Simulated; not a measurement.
Program: an electronic-structure code.

Input:

```yaml
crystal:
  lattice:
    - [6.02455, 0.0, 0.0]
    - [3.012275, 5.217413, 0.0]
    - [0.0, 0.0, 19.763658]
  atoms:
    - { symbol: Cu, position: [-0.06035876, 0.02245534, 0.13259785], spin: 0.3 }
    - { symbol: Cu, position: [1.01113576, 0.4956131, 0.14097347] }
    - { symbol: Cu, position: [0.50530112, 0.48762681, 0.13778377], spin: 0.07 }
    - { symbol: Cu, position: [0.50460675, 0.00712464, 0.13816914], spin: 0.06 }
    - { symbol: O, position: [0.0, 0.0, 0.0505979], spin: 0.61 }
    - { symbol: O, position: [0.3333333, 0.3333333, 0.112821] }
    - { symbol: Cu, position: [0.63158932, 0.68506823, 0.25004539] }
    - { symbol: Cu, position: [0.69587951, 0.1447716, 0.26088151] }
    - { symbol: Cu, position: [0.178435, 0.16634882, 0.24474025] }
    - { symbol: Cu, position: [0.16840619, 0.66071614, 0.25299032] }
    - { symbol: O, position: [0.66807102, 0.66544732, 0.15816826] }
    - { symbol: O, position: [0.01114122, -0.00818058, 0.2219222] }
    - { symbol: Cu, position: [0.19758194, 0.36097553, 0.35929692] }
    - { symbol: Cu, position: [0.21411457, 0.91310583, 0.3494028] }
    - { symbol: Cu, position: [0.84053075, 0.82926731, 0.35638733] }
    - { symbol: Cu, position: [0.81338015, 0.32849302, 0.35608017] }
    - { symbol: O, position: [0.35443957, 0.32194512, 0.27703176] }
    - { symbol: O, position: [0.57956372, 0.70628174, 0.33982654] }
    - { symbol: Si, position: [-0.05643477, 0.51263289, 0.4473464] }
    - { symbol: H, position: [0.07837195, 0.45091332, 0.51406561] }
    - { symbol: H, position: [-0.21334864, 0.81360531, 0.44353572] }
    - { symbol: H, position: [-0.26787022, 0.44116167, 0.45112141] }
magnetization:
  spin_polarized: true
basis:
  ecutwfc: 420.0
kpoints:
  mp_grid: { grid: [2, 2, 1] }
hamiltonian:
  xc: lda
  pseudopotentials: { kind: paw, paw: { folder: soft_1 } }
scf:
  occupations: { method: fermi_dirac, width: 0.05 }
  lower_state_search: "off"
  max_iter: 80
neb:
  images: 3
  f_tol: 0.05
  max_iterations: 8
  order_check: false
  constraints: [{ sites: [4, 5] }]
  final_atoms:
    - { symbol: Cu, position: [0.00803804, -0.00425047, 0.13412248] }
    - { symbol: Cu, position: [1.00817318, 0.49586793, 0.13844631] }
    - { symbol: Cu, position: [0.49418595, 0.49826414, 0.13771391] }
    - { symbol: Cu, position: [0.49436776, 0.00752317, 0.13775227] }
    - { symbol: O, position: [0.0, 0.0, 0.05059792] }
    - { symbol: O, position: [0.33333331, 0.33333334, 0.11282102] }
    - { symbol: Cu, position: [0.62679018, 0.68674167, 0.24857451] }
    - { symbol: Cu, position: [0.66792442, 0.16617322, 0.25165227] }
    - { symbol: Cu, position: [0.16294286, 0.1779478, 0.2470829] }
    - { symbol: Cu, position: [0.16134563, 0.66132639, 0.24830849] }
    - { symbol: O, position: [0.66710823, 0.66636435, 0.15699072] }
    - { symbol: O, position: [0.00031672, 0.00022966, 0.22565278] }
    - { symbol: Cu, position: [0.20639782, 0.38966703, 0.36412114] }
    - { symbol: Cu, position: [0.2050649, 0.90218841, 0.35013058] }
    - { symbol: Cu, position: [0.81108156, 0.8336086, 0.35724596] }
    - { symbol: Cu, position: [0.80611125, 0.35488063, 0.35691181] }
    - { symbol: O, position: [0.33943117, 0.3308462, 0.27850969] }
    - { symbol: O, position: [0.56725864, 0.71619993, 0.3392308] }
    - { symbol: Si, position: [-0.04311049, 0.51790439, 0.45144594] }
    - { symbol: H, position: [-0.08890112, 0.04398625, 0.37489373] }
    - { symbol: H, position: [-0.2270142, 0.81361475, 0.45288277] }
```

Launched with:

```bash
$ dft run input.yaml --threads 4 --pin off --max-ram 10240MiB --backend cpu --events-out ev --progress --plain --runs-dir out
```

Q: Does this input run?

A: The input was rejected before any iteration.

```
Error: invalid value for `neb.final_atoms`: lists 21 atoms but crystal.atoms has 22 — the final endpoint must contain the same atoms in the same order
```

The LDA path search behind this (22 atoms in its input) lasted 0.02 s of wall time on 4 threads of AMD EPYC 9R45 (Zen 5). The host was shared, so the time is rough. The program was a development build.
